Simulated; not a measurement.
**The series with 30 electrons, Zn to Og⁸⁸⁺**

Aim: how levels and radii change as the nucleus grows at a fixed number of electrons, all in [Ar] 3d10 4s2.

Method: scalar-relativistic Kohn-Sham, r2SCAN, spin-unpolarised, spherical densities, finite nucleus. Code: a radial shooting solver on a logarithmic mesh, Libxc functionals.

### 1 What is computed

| Item | Value |
| --- | --- |
| electrons | 30 |
| ions | Zn, Sr⁸⁺, Pd¹⁶⁺, Xe²⁴⁺, Sm³²⁺, Yb⁴⁰⁺, Pt⁴⁸⁺, Rn⁵⁶⁺, Pu⁶⁴⁺, No⁷²⁺, Ds⁸⁰⁺, Og⁸⁸⁺ |
| configuration | [Ar] 3d10 4s2 |

Outer shells as boxes (Hund's rule):

[Ar] 3d10 4s2
```
[Ar] core
3d [↑↓][↑↓][↑↓][↑↓][↑↓]
4s [↑↓]
```

### 2 Zn

Settings of this run:

```text
Z 30
configuration [Ar] 3d10 4s2
relativity scalar-relativistic
functional r2scan,r2scan
spin unpolarised
nucleus finite rms 3.9283 fm
c 137.035999084
```

Command:

```console
python run_ks.py task.json out
```

The same process makes all the runs of this session.

### 3 Sr⁸⁺

Settings of this run:

```text
Z 38
configuration [Ar] 3d10 4s2 4p0 5s0 4d0
relativity scalar-relativistic
functional r2scan,r2scan
spin unpolarised
nucleus finite rms 4.224 fm
c 137.035999084
```

### 4 Pd¹⁶⁺

Settings of this run:

```text
Z 46
configuration [Ar] 3d10 4s2 4p0 5s0 4d0
relativity scalar-relativistic
functional r2scan,r2scan
spin unpolarised
nucleus finite rms 4.5318 fm
c 137.035999084
```

### 5 Xe²⁴⁺

Settings of this run:

```text
Z 54
configuration [Ar] 3d10 4s2 4p0 5s0 4d0
relativity scalar-relativistic
functional r2scan,r2scan
spin unpolarised
nucleus finite rms 4.7859 fm
c 137.035999084
```

### 6 Sm³²⁺

Settings of this run:

```text
Z 62
configuration [Ar] 3d10 4s2 4p0 5s0 4d0
relativity scalar-relativistic
functional r2scan,r2scan
spin unpolarised
nucleus finite rms 5.0819 fm
c 137.035999084
```

### 7 Yb⁴⁰⁺

Settings of this run:

```text
Z 70
configuration [Ar] 3d10 4s2 4p0 5s0 4d0
relativity scalar-relativistic
functional r2scan,r2scan
spin unpolarised
nucleus finite rms 5.3108 fm
c 137.035999084
```

### 8 Pt⁴⁸⁺

Settings of this run:

```text
Z 78
configuration [Ar] 3d10 4s2 4p0 5s0 4d0
relativity scalar-relativistic
functional r2scan,r2scan
spin unpolarised
nucleus finite rms 5.427 fm
c 137.035999084
```

### 9 Rn⁵⁶⁺

Settings of this run:

```text
Z 86
configuration [Ar] 3d10 4s2 4p0 5s0 4d0
relativity scalar-relativistic
functional r2scan,r2scan
spin unpolarised
nucleus finite rms 5.6915 fm
c 137.035999084
```

### 10 Pu⁶⁴⁺

Settings of this run:

```text
Z 94
configuration [Ar] 3d10 4s2 4p0 5s0 4d0
relativity scalar-relativistic
functional r2scan,r2scan
spin unpolarised
nucleus finite rms 5.8948 fm
c 137.035999084
```

### 11 No⁷²⁺

Settings of this run:

```text
Z 102
configuration [Ar] 3d10 4s2 4p0 5s0 4d0
relativity scalar-relativistic
functional r2scan,r2scan
spin unpolarised
nucleus finite rms 5.8989 fm
c 137.035999084
```

### 12 Ds⁸⁰⁺

Settings of this run:

```text
Z 110
configuration [Ar] 3d10 4s2 4p0 5s0 4d0
relativity scalar-relativistic
functional r2scan,r2scan
spin unpolarised
nucleus finite rms 6.0522 fm
c 137.035999084
```

### 13 Og⁸⁸⁺

Settings of this run:

```text
Z 118
configuration [Ar] 3d10 4s2 4p0 5s0 4d0
relativity scalar-relativistic
functional r2scan,r2scan
spin unpolarised
nucleus finite rms 6.1352 fm
c 137.035999084
```

What does the calculation give? Wanted: for each run, ion; E; ε(2p); ε(3s); ε(3p); ε(3d); ε(4s); <r>(4s).

The runs gave:

| ion | E (hartree) | ε(2p) (eV) | ε(3s) (eV) | ε(3p) (eV) | ε(3d) (eV) | ε(4s) (eV) | <r>(4s) (bohr) |
| --- | --- | --- | --- | --- | --- | --- | --- |
| Zn | -1796.29857 | -1011.7 | -133.52 | -86.065 | -10.461 | -6.220 | 2.649 |
| Sr⁸⁺ | -3161.53914 | -2061.2 | -469.17 | -389.22 | -257.67 | -150.87 | 1.202 |
| Pd¹⁶⁺ | -4951.03868 | -3583.0 | -1031.0 | -908.23 | -715.22 | -418.99 | 0.8258 |
| Xe²⁴⁺ | -7179.86890 | -5573.3 | -1814.1 | -1633.8 | -1371.2 | -807.31 | 0.6317 |
| Sm³²⁺ | -9869.4878 | -8042.3 | -2829.6 | -2568.8 | -2224.4 | -1319.8 | 0.5104 |
| Yb⁴⁰⁺ | -13048.2090 | -11005.1 | -4094.5 | -3718.9 | -3275.3 | -1963.2 | 0.4263 |
| Pt⁴⁸⁺ | -16753.1511 | -14480.1 | -5633.2 | -5091.5 | -4525.3 | -2747.1 | 0.3640 |
| Rn⁵⁶⁺ | -21032.8636 | -18489.4 | -7478.7 | -6695.7 | -5976.5 | -3684.6 | 0.3156 |
| Pu⁶⁴⁺ | -25953.0368 | -23059 | -9677.5 | -8542.4 | -7631.0 | -4793.7 | 0.2765 |
| No⁷²⁺ | -31605.7850 | -28218 | -12296.5 | -10644.3 | -9491.5 | -6100.0 | 0.2439 |
| Ds⁸⁰⁺ | -38117.4689 | -34000 | -15431.5 | -13016.0 | -11561.0 | -7639.4 | 0.2160 |
| Og⁸⁸⁺ | -45680.8913 | -40443 | -19230.0 | -15674.6 | -13842.4 | -9465.9 | 0.1914 |

**Reading.** Between Zn and Og⁸⁸⁺, 4s binds 1522 times more strongly and its mean radius falls by a factor 13.8. The order of these tabulated levels, which need not hold every outer shell, does not change along the series. The configuration is held, so it need not be the ground state of every ion.

Run times: 12 timed runs behind this took 0.1 to 5.5 s of wall time each (median 0.11 s), on one thread of Arm Neoverse N1. The hosts were shared with other jobs.
